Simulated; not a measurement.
# MgO: relaxing cell and atoms

Aim: for MgO, 3 runs in a chain (relaxing cell and atoms).

Method: DFT PBEsol, scalar-relativistic, plane waves, PAW.

**Measured values to compare with.**

From “Study on Pyrolysis Characteristics of Phosphate Tailings under H2O Atmosphere”, 2024, pmc:11084758, for a powder of MgO: lattice constant a 4.21322 ± 0.00005 Å.

The results are compared with them further down.

## Step 1: The system as given

It takes space group Fm-3m (No. 225, cubic). The conventional cell has a = 4.210 Å, b = 4.210 Å, c = 4.210 Å, α = 90.00°, β = 90.00°, γ = 90.00°. Mg (site symmetry m-3m) has 6 O at 2.10 Å as nearest neighbours. O (site symmetry m-3m) has 6 Mg at 2.10 Å as nearest neighbours.

Structure file:

```
Mg O
1.0
     4.21000    0.00000    0.00000
     0.00000    4.21000    0.00000
     0.00000    0.00000    4.21000
Mg O
4 4
Direct
  0.00000 0.00000 0.00000
  0.00000 0.50000 0.50000
  0.50000 0.00000 0.50000
  0.50000 0.50000 0.00000
  0.50000 0.00000 0.00000
  0.50000 0.50000 0.50000
  0.00000 0.00000 0.50000
  0.00000 0.50000 0.00000
```

## Step 2: Relaxing cell and atoms: MgO, no spin

input.yaml reads:

```yaml
crystal:
  lattice:
    - [4.21, 0.0, 0.0]
    - [0.0, 4.21, 0.0]
    - [0.0, 0.0, 4.21]
  atoms:
    - { symbol: Mg, position: [0.0, 0.0, 0.0] }
    - { symbol: Mg, position: [0.0, 0.5, 0.5] }
    - { symbol: Mg, position: [0.5, 0.0, 0.5] }
    - { symbol: Mg, position: [0.5, 0.5, 0.0] }
    - { symbol: O, position: [0.5, 0.0, 0.0] }
    - { symbol: O, position: [0.5, 0.5, 0.5] }
    - { symbol: O, position: [0.0, 0.0, 0.5] }
    - { symbol: O, position: [0.0, 0.5, 0.0] }
scf:
  occupations: { method: methfessel_paxton, width: 0.1 }
output:
  forces: true
  stress: true
  eigenvalues: true
  write_density: true
  write_potential: true
  elf: true
  volumetric_format: npy
kpoints:
  mp_grid: { grid: [8, 8, 8] }
hamiltonian:
  xc: pbesol
relax:
  f_tol: 0.01
  adjacent_minimum: "off"
  cell: { stress_tol: 0.05, fix: [shape] }
```

On the command line:

```
> dft run input.yaml --threads 4 --pin off --max-ram 14336MiB --backend cpu --events-out ev --progress --plain --runs-dir out
```

Standard output:

```text
Warning: RAYON_NUM_THREADS=4 ignored (pool sized by the plan → 4); use --threads N
Engine: dft, x86_64-unknown-linux-gnu
Pseudopotentials: kind: paw
Pseudopotential: Mg, paw, valence charge 10, recommended cutoff 420 eV (normal), Mg.paw
Pseudopotential: O, paw, valence charge 6, recommended cutoff 420 eV (normal), O.paw
Functional definition: PBEsol
  exchange = pbesol_x
  correlation = pbesol_c
Crystal: 8 atoms, lattice volume = 74.618 Å³
Basis set: ecut = 420 eV, 1419 PW (Γ), exchange–correlation on 60×60×60 points (8 copies of the dense FFT grid, shifted against one another)
Bands: 40, of which v1, the nominal top of the filled ones, is band 32 counted from 1 (31 counted from 0)
Symmetry: 192 space group operations
Space group: Fm-3m (ITA 225), of the structure as read, at distance tolerance 4.2e-5 Å
k-points: 35 of 512
Non-local potential: Mg, projectors of the file, l = 0: 3, l = 1: 2, l = 2: 1
Non-local potential: O, projectors of the file, l = 0: 2, l = 1: 2, l = 2: 1
PAW form: soft (Blöchl's): semilocal exchange-correlation on the pseudo side does not see the compensation charge
PAW frozen core: Mg, regenerated for the run's functional, and the local potential with it (the file was generated under x = pbe(κ = 0.804, μ = 0.2195149727645171), c = pbe(β = 0.06672455060314922))
PAW frozen core: O, regenerated for the run's functional, and the local potential with it (the file was generated under x = pbe(κ = 0.804, μ = 0.2195149727645171), c = pbe(β = 0.06672455060314922))
PAW one-centre angular grid: Mg, 110 points (default); XC on 64 Gauss nodes
PAW one-centre angular grid: O, 110 points (default); XC on 64 Gauss nodes
Initial density: superposition of atomic densities (neutral atoms: chi_scale 0, normalization atom), corrected by the library's trained network
Initial wavefunctions: pseudopotential atomic-orbital guess
Functional: x = pbesol(κ = 0.804, μ = 0.12345679012345678), c = pbesol(β = 0.046)
SCF iter   1: F=—  HF=-9903.525224 eV  |F-HF|=—  |Δ(HF+E_count)|=         —  Δρ=1.46e-2  dr2=1.27e-1  ethr=1.77e-3  ⟨swp⟩=5.9  Hψ=5705  notcnv=0
preconditioner: auto → Resta (q_TF=auto, 2.659 Å⁻¹)  ε∞=3.4  [insulator: Δε(μ)=4.523 eV  Ē_g=15.699 eV  σ=0.100 eV  W_gap=1.00  n_scr=26 (ndim 8)  ℏωp=24.3 eV  f_vac=0.000  D(μ)=-0.00/eV (n_scr^D=0)  ε∞_Penn≈3.4]
SCF iter   2: F=—  HF=-9903.486676 eV  |F-HF|=—  |Δ(HF+E_count)|=   3.85e-2  S|Δr|=    0.00e0  Δρ=2.28e-3  dr2=1.43e-3  ethr=1.98e-4  ⟨swp⟩=2.0  Hψ=2202  notcnv=0  defer=104
SCF iter   3: F=—  HF=-9903.486343 eV  |F-HF|=—  |Δ(HF+E_count)|=   3.33e-4  S|Δr|=    0.00e0  Δρ=1.10e-3  dr2=4.70e-4  ethr=2.23e-6  ⟨swp⟩=2.6  Hψ=2488  notcnv=0  defer=104
SCF iter   4: F=—  HF=-9903.486337 eV  |F-HF|=—  |Δ(HF+E_count)|=   5.98e-6  S|Δr|=    0.00e0  Δρ=1.99e-4  dr2=2.30e-5  ethr=7.35e-7  ⟨swp⟩=2.0  Hψ=1865  notcnv=0  defer=104
SCF iter   5: F=—  HF=-9903.485128 eV  |F-HF|=—  |Δ(HF+E_count)|=   1.21e-3  S|Δr|=    0.00e0  Δρ=4.12e-5  dr2=5.63e-7  ethr=3.60e-8  ⟨swp⟩=2.0  Hψ=2275  notcnv=0  defer=104
SCF iter   6: F=—  HF=-9903.485128 eV  |F-HF|=—  |Δ(HF+E_count)|=   4.09e-7  S|Δr|=    0.00e0  Δρ=1.85e-5  dr2=1.63e-7  ethr=1.56e-10  ⟨swp⟩=12.5  Hψ=9791  notcnv=0
SCF iter   7: F=-9903.485128 eV  HF=-9903.485128 eV  |F-HF|=1.09e-8  |Δ(HF+E_count)|=   4.41e-8  S|Δr|=    0.00e0  Δρ=5.44e-6  dr2=1.32e-8  ethr=1.56e-10  ⟨swp⟩=6.9  Hψ=7513  notcnv=0
SCF 1 converged in 7 iterations: F = -9903.485128 eV  dr2 = 1.32e-8
relax step   1: F+E_penalty+E_count = -9903.48512809 eV  Δ(F+E_penalty+E_count) = +0.000e0 eV  max|allowed force component| = 4.063e-29 eV/Å  Δτ_max = 0.0000 Å  P = +0.467 GPa  Ω = 74.618 Å³  fix = [alpha, beta, gamma, b/a, c/a]  (7 SCF iters, dr2 threshold 1.00e-7 eV, accepted)
Crystal: 8 atoms, lattice volume = 74.712 Å³
Initial density: handed on by an earlier stage of this run
Initial wavefunctions: those handed on with the density
iter 1 solved again at ethr=1.85e-8 eV; its pass at ethr=3.10e-3 eV (dr2=1.18e-5 eV) is discarded
SCF iter   1: F=—  HF=-9903.486166 eV  |F-HF|=—  |Δ(HF+E_count)|=         —  Δρ=1.29e-4  dr2=9.26e-6  ethr=1.85e-8  ⟨swp⟩=2.0  Hψ=5439  notcnv=0
preconditioner: auto → Resta (q_TF=auto, 2.659 Å⁻¹)  ε∞=3.4  [insulator: Δε(μ)=4.636 eV  Ē_g=15.777 eV  σ=0.100 eV  W_gap=1.00  n_scr=26 (ndim 8)  ℏωp=24.3 eV  f_vac=0.000  D(μ)=-0.00/eV (n_scr^D=0)  ε∞_Penn≈3.4]
SCF iter   2: F=—  HF=-9903.484952 eV  |F-HF|=—  |Δ(HF+E_count)|=   1.21e-3  S|Δr|=    0.00e0  Δρ=3.61e-5  dr2=6.25e-7  ethr=1.45e-8  ⟨swp⟩=2.0  Hψ=2520  notcnv=0
SCF iter   3: F=-9903.484952 eV  HF=-9903.484952 eV  |F-HF|=6.13e-8  |Δ(HF+E_count)|=   6.33e-8  S|Δr|=    0.00e0  Δρ=2.02e-5  dr2=2.12e-7  ethr=8.53e-10  ⟨swp⟩=8.1  Hψ=8551  notcnv=0
SCF 2 converged in 3 iterations: F = -9903.484952 eV  dr2 = 2.12e-7
relax step   2: F+E_penalty+E_count = -9903.48495169 eV  Δ(F+E_penalty+E_count) = +1.764e-4 eV  max|allowed force component| = 7.494e-29 eV/Å  Δτ_max = 0.0000 Å  P = +0.258 GPa  Ω = 74.712 Å³  energy of the carried Pulay correction = -3.874e-4 eV  fix = [alpha, beta, gamma, b/a, c/a]  (3 SCF iters, dr2 threshold 5.46e-7 eV, accepted)
Crystal: 8 atoms, lattice volume = 74.827 Å³
iter 1 solved again at ethr=3.01e-8 eV; its pass at ethr=3.10e-3 eV (dr2=1.93e-5 eV) is discarded
SCF iter   1: F=—  HF=-9903.485789 eV  |F-HF|=—  |Δ(HF+E_count)|=         —  Δρ=1.64e-4  dr2=1.56e-5  ethr=3.01e-8  ⟨swp⟩=2.1  Hψ=5432  notcnv=0
preconditioner: auto → Resta (q_TF=auto, 2.658 Å⁻¹)  ε∞=3.4  [insulator: Δε(μ)=4.621 eV  Ē_g=15.762 eV  σ=0.100 eV  W_gap=1.00  n_scr=26 (ndim 8)  ℏωp=24.3 eV  f_vac=0.000  D(μ)=-0.00/eV (n_scr^D=0)  ε∞_Penn≈3.4]
SCF iter   2: F=—  HF=-9903.484565 eV  |F-HF|=—  |Δ(HF+E_count)|=   1.22e-3  S|Δr|=    0.00e0  Δρ=5.69e-5  dr2=1.57e-6  ethr=2.44e-8  ⟨swp⟩=2.3  Hψ=2482  notcnv=0
SCF iter   3: F=—  HF=-9903.484565 eV  |F-HF|=—  |Δ(HF+E_count)|=   2.95e-7  S|Δr|=    0.00e0  Δρ=3.04e-5  dr2=4.96e-7  ethr=2.61e-10  ⟨swp⟩=8.1  Hψ=8874  notcnv=0
SCF iter   4: F=-9903.484565 eV  HF=-9903.484565 eV  |F-HF|=7.08e-9  |Δ(HF+E_count)|=   1.71e-7  S|Δr|=    0.00e0  Δρ=5.27e-6  dr2=1.64e-8  ethr=2.61e-10  ⟨swp⟩=7.4  Hψ=7715  notcnv=0
SCF 3 converged in 4 iterations: F = -9903.484565 eV  dr2 = 1.64e-8
relax step   3: F+E_penalty+E_count = -9903.48456514 eV  Δ(F+E_penalty+E_count) = +3.865e-4 eV  max|allowed force component| = 8.793e-30 eV/Å  Δτ_max = 0.0000 Å  P = +0.001 GPa  Ω = 74.827 Å³  energy of the carried Pulay correction = -8.677e-4 eV  fix = [alpha, beta, gamma, b/a, c/a]  (4 SCF iters, dr2 threshold 1.67e-7 eV, accepted)
Initial wavefunctions: pseudopotential atomic-orbital guess (no wavefunctions were taken with the density)
iter 1 solved again at ethr=2.39e-8 eV; its pass at ethr=3.10e-3 eV (dr2=1.53e-5 eV) is discarded
SCF iter   1: F=—  HF=-9903.486758 eV  |F-HF|=—  |Δ(HF+E_count)|=         —  Δρ=3.29e-5  dr2=1.37e-7  ethr=2.39e-8  ⟨swp⟩=3.1  Hψ=9440  notcnv=0
preconditioner: auto → Resta (q_TF=auto, 2.658 Å⁻¹)  ε∞=3.4  [insulator: Δε(μ)=4.622 eV  Ē_g=15.763 eV  σ=0.100 eV  W_gap=1.00  n_scr=26 (ndim 8)  ℏωp=24.3 eV  f_vac=0.000  D(μ)=-0.00/eV (n_scr^D=0)  ε∞_Penn≈3.4]
SCF iter   2: F=—  HF=-9903.485539 eV  |F-HF|=—  |Δ(HF+E_count)|=   1.22e-3  S|Δr|=    0.00e0  Δρ=1.54e-5  dr2=4.74e-8  ethr=2.14e-10  ⟨swp⟩=3.6  Hψ=3518  notcnv=0
SCF iter   3: F=—  HF=-9903.485539 eV  |F-HF|=—  |Δ(HF+E_count)|=   2.18e-8  S|Δr|=    0.00e0  Δρ=7.94e-6  dr2=1.21e-8  ethr=7.40e-11  ⟨swp⟩=2.0  Hψ=2486  notcnv=0
SCF iter   4: F=—  HF=-9903.485539 eV  |F-HF|=—  |Δ(HF+E_count)|=   1.14e-8  S|Δr|=    0.00e0  Δρ=7.94e-7  dr2=1.68e-10  ethr=1.89e-11  ⟨swp⟩=2.2  Hψ=2247  notcnv=0
SCF iter   5: F=-9903.485539 eV  HF=-9903.485539 eV  |F-HF|=1.82e-12  |Δ(HF+E_count)|=  7.64e-11  S|Δr|=    0.00e0  Δρ=2.17e-7  dr2=1.92e-11  ethr=1.00e-12  ⟨swp⟩=5.7  Hψ=5985  notcnv=0
SCF 4 converged in 5 iterations: F = -9903.485539 eV  dr2 = 1.92e-11
relax step   4: F+E_penalty+E_count = -9903.48553856 eV  Δ(F+E_penalty+E_count) = -9.734e-4 eV  max|allowed force component| = 1.429e-29 eV/Å  Δτ_max = 0.0000 Å  P = +0.024 GPa  Ω = 74.827 Å³  fix = [alpha, beta, gamma, b/a, c/a]  stress off target by 2.40e-2 GPa on what of the cell is left free  SCF on the basis re-selected at this cell (its energy is not comparable with the rows above)  (5 SCF iters)
basis re-selected at this cell: Δ(F+E_penalty+E_count) = -9.734e-4 eV, ΔP = +0.023 GPa vs the last step (what re-selecting the basis moved, of the pressure what is left beyond the Pulay correction that the steps carried, after the strain that the cell walked since its last selection, with what the two solves' SCF thresholds leave and, on support functions, any second-order correction that the steps lacked; it is no measure of the basis error at this ecutwfc). This SCF's stress stands 2.40e-2 GPa from its target on what of the cell is left free (relax.cell.stress_tol is 5.00e-2 GPa) and its largest allowed force component is 1.43e-29 eV/Å (relax.f_tol is 1.00e-2 eV/Å): within both
SCF converged after 5 iterations
Stability not checked: this state was not tested for a lower state beside it, because cold or Methfessel-Paxton smearing, or corrected tetrahedra, fill the levels in a way that the test cannot read (fill_not_monotonic; see scf.lower_state_search)
Free energy (F): -9903.485539 eV
Harris-Foulkes:  -9903.485539 eV  (|F-HF|=1.82e-12)
Internal energy: -9903.485539 eV  (E = F + TS)
E sigma→0 (E₀):  -9903.485539 eV
Fermi energy:    10.308863 eV
Step filling:    the computed levels leave a gap of 4.6212 eV = 46.2 smearing widths at the electron count; against every level under it full and every level over it empty, smearing changes F+E_penalty+E_count by +2.63e-233 meV and its σ→0 estimate by -7.01e-231 meV
--- Per-component energies (eV) ---
  E_band       = -1169.564030
  E_kinetic    = 1019.785807
  E_local      = -6407.249505  (includes V_loc(G=0)·N_el)
  E_nonlocal   = 574.980792
  E_hartree    = 2211.758233
  E_xc         = -415.606687
  E_vxc        = -535.514736  (∫ρ·V_xc dr)
  E_paw        = -1732.357193  (= ΣΔE_a)
  E_vpaw       = -245.092917  (= ΣTr[D̂ρ^β])
  E_aug_tail   = 0.010062  (compensation charges beyond the density's cutoff)
  E_ewald      = -5155.183647
  E_core_change = 0.376601  (= ΣΔE_core)
  E_smearing   = 0.000000  (= −TS)
  E_closure    = 0.000000  (closes the sum)
  Σ components = -9903.485539   (vs F -9903.485539, Δ=0.00e0)
--- Forces (eV/Å), atoms counted from 1 ---
  atom   1  Mg    -0.00000000    -0.00000000    -0.00000000
  atom   2  Mg    -0.00000000    -0.00000000     0.00000000
  atom   3  Mg    -0.00000000     0.00000000     0.00000000
  atom   4  Mg    -0.00000000     0.00000000     0.00000000
  atom   5  O      0.00000000     0.00000000     0.00000000
  atom   6  O     -0.00000000     0.00000000    -0.00000000
  atom   7  O      0.00000000     0.00000000     0.00000000
  atom   8  O     -0.00000000     0.00000000     0.00000000
  max |Σ_I F_I| component: 5.60e-29 eV/Å
--- Stress (GPa, compression-positive) ---
        0.023983      -0.000000       0.000000
        0.000000       0.023983       0.000000
        0.000000       0.000000       0.023983
  P = ⅓ Tr σ = 0.0240 GPa (0.240 kbar)
--- Band table (eV; the first three rows and the last of 35) ---
  k-point 0: bands = ["-63.8611", "-63.8492", "-63.8492", "-63.8492", "-30.8511", "-30.8511", "-30.8511", "-30.8054", "-30.8054", "-30.8054", "-30.8054", "-30.8054", "-30.8054", "-30.7757", "-30.7757", "-30.7757", "-9.1906", "-7.6218", "-7.6218", "-7.6218", "3.8891", "3.8891", "3.8891", "6.6419", "6.6419", "6.6419", "6.6419", "6.6419", "6.6419", "7.9971", "7.9971", "7.9971", "12.6182", "16.9516", "16.9516", "16.9516", "17.8550", "17.8550", "17.8550", "20.9507"]
  k-point 1: bands = ["-63.8606", "-63.8497", "-63.8492", "-63.8492", "-30.8494", "-30.8494", "-30.8486", "-30.8071", "-30.8071", "-30.8057", "-30.8057", "-30.8042", "-30.8042", "-30.7789", "-30.7768", "-30.7768", "-9.1323", "-7.6822", "-7.6122", "-7.6122", "3.9649", "3.9649", "3.9779", "6.4871", "6.4871", "6.5751", "6.5751", "6.6851", "6.6851", "7.6784", "7.9349", "7.9349", "12.9784", "17.0801", "17.1964", "17.1964", "17.8260", "18.0935", "18.0935", "20.8669"]
  k-point 2: bands = ["-63.8593", "-63.8510", "-63.8492", "-63.8492", "-30.8444", "-30.8444", "-30.8413", "-30.8120", "-30.8120", "-30.8064", "-30.8064", "-30.8010", "-30.8010", "-30.7880", "-30.7800", "-30.7800", "-8.9655", "-7.8544", "-7.5889", "-7.5889", "4.1888", "4.1888", "4.2474", "6.0839", "6.0839", "6.4198", "6.4198", "6.8110", "6.8110", "6.9469", "7.7632", "7.7632", "13.8378", "17.4650", "17.5746", "17.8414", "17.8414", "18.7413", "18.7413", "20.6078"]
  k-point 34: bands = ["-63.8522", "-63.8522", "-63.8522", "-63.8522", "-30.8647", "-30.8647", "-30.8647", "-30.8647", "-30.7846", "-30.7846", "-30.7846", "-30.7846", "-30.7846", "-30.7846", "-30.7846", "-30.7846", "-7.8446", "-7.8446", "-7.8446", "-7.8446", "3.3317", "3.3317", "3.3317", "3.3317", "7.3406", "7.3406", "7.3406", "7.3406", "7.3406", "7.3406", "7.3406", "7.3406", "15.7398", "15.7398", "15.7398", "15.7398", "20.4802", "20.4802", "20.4802", "20.4802"]
--- Relaxed structure (3 steps of the walk, 3 accepted, 1 SCFs on fresh bases) ---
  F+E_penalty+E_count = -9903.48553856 eV   max|allowed force component| = 1.429e-29 eV/Å   (the final SCF, on the basis selected at the relaxed cell)
  cell:  # Å, volume = 74.8275 Å³
    - [4.21392743166189, -5.513904712784834e-99, -5.22241771972742e-99]
    - [-5.513904712784834e-99, 4.21392743166189, -3.092653612437774e-99]
    - [-5.22241771972742e-99, -3.092653612437774e-99, 4.21392743166189]
  atoms:
    - { symbol: Mg, position: [-8.26475838130717e-37, 3.871778701281357e-37, 5.212009790763091e-38] }
    - { symbol: Mg, position: [-9.45607490460183e-37, 0.5, 0.5] }
    - { symbol: Mg, position: [0.5, 2.6804621779086852e-37, 0.5] }
    - { symbol: Mg, position: [0.5, 0.5, 4.83972337568411e-38] }
    - { symbol: O, position: [0.5, -1.7869747855904627e-37, 7.445728270645796e-39] }
    - { symbol: O, position: [0.5, 0.5, 0.5] }
    - { symbol: O, position: [8.413672946967732e-37, -2.3826330469127442e-37, 0.5] }
    - { symbol: O, position: [7.818014685008356e-37, 0.5, 1.1168592414067826e-38] }
```

Run time: 3.2 s. Hardware: 4 threads of Intel Xeon 6975P-C (Granite Rapids), shared host; peak memory 0.48 GiB.

Relaxation path:

```
step  energy from step 1 (eV/cell)  largest force component (eV/Å)  pressure (GPa)  volume (Å³)
   1                        0.0000                          0.0000            0.47        74.62
   2                        0.0002                          0.0000            0.26        74.71
   3                        0.0006                          0.0000            0.00        74.83
   4                       -0.0004                          0.0000            0.02        74.83
```

Step 1 is the start. Step 4 repeats the geometry before it on a plane-wave basis chosen anew for that cell, so its energy need not be comparable with the rows above.

|  | before | after | change |
| --- | --- | --- | --- |
| a (Å) | 4.210 | 4.214 | +0.1 % |
| b (Å) | 4.210 | 4.214 | +0.1 % |
| c (Å) | 4.210 | 4.214 | +0.1 % |
| volume (Å³/atom) | 9.33 | 9.35 | +0.3 % |
| shortest distance (Å) | 2.105 | 2.107 | +0.1 % |
| space group (0.01 Å) | Fm-3m | Fm-3m | same |

The run keeps the 192 symmetry operations of the start, so it could not have lowered the symmetry.

Density in a lattice plane of the grid's cell (edges 4.21 and 4.21 Å, at 0.000 of the third edge), which holds Mg and O.

Values in e/Å³, 12 rows by 12 columns:
```
12.65  4.76  0.42  0.28  0.92  3.07  5.05  3.07  0.92  0.28  0.42  4.76
 0.99  0.42  0.14  0.17  0.39  0.92  1.37  0.92  0.39  0.17  0.14  0.42
 0.37  0.28  0.17  0.13  0.17  0.28  0.37  0.28  0.17  0.13  0.17  0.28
 1.37  0.92  0.39  0.17  0.14  0.42  0.99  0.42  0.14  0.17  0.39  0.92
 5.05  3.07  0.92  0.28  0.42  4.76 12.65  4.76  0.42  0.28  0.92  3.07
 7.60  5.05  1.37  0.37  0.99 12.65 31.39 12.65  0.99  0.37  1.37  5.05
 5.05  3.07  0.92  0.28  0.42  4.76 12.65  4.76  0.42  0.28  0.92  3.07
 1.37  0.92  0.39  0.17  0.14  0.42  0.99  0.42  0.14  0.17  0.39  0.92
 0.37  0.28  0.17  0.13  0.17  0.28  0.37  0.28  0.17  0.13  0.17  0.28
 0.99  0.42  0.14  0.17  0.39  0.92  1.37  0.92  0.39  0.17  0.14  0.42
12.65  4.76  0.42  0.28  0.92  3.07  5.05  3.07  0.92  0.28  0.42  4.76
31.39 12.65  0.99  0.37  1.37  5.05  7.60  5.05  1.37  0.37  0.99 12.65
```
Columns run along the first of these edges and rows up along the second, over one cell in 12 and 12 even steps from the bottom left corner. Atoms in the plane (fractional): Mg at (1.00, 0.00), Mg at (0.50, 0.50), O at (0.50, 0.00), O at (0.00, 0.50).

ELF in the same plane.

Ten even steps from '0' (0.04) to '9' (0.82):
```
234310379986468997301343
444200379999899997300244
221000257999999975200012
000000125788888752100000
333321012333333321012333
888752100000000000125788
999975200012221000257999
899997300244444200379999
468997301343234310379986
248998301442124410389984
468997301343234310379986
899997300244444200379999
999975200012221000257999
888752100000000000125788
333321012333333321012333
000000125788888752100000
221000257999999975200012
444200379999899997300244
234310379986468997301343
124410389984248998301442
```
Columns run along the first of these edges and rows up along the second, over one cell in 24 and 20 even steps from the bottom left corner. Atoms in the plane (fractional): Mg at (1.00, 0.00), Mg at (0.50, 0.50), O at (0.50, 0.00), O at (0.00, 0.50).

Both are smooth fields of the valence electrons: close to the nuclei they are not physical.

Maxima of ELF outside the ion cores: 0.83 in the shell around O, 0.7 Å from O.

[end of part 1 of 2]
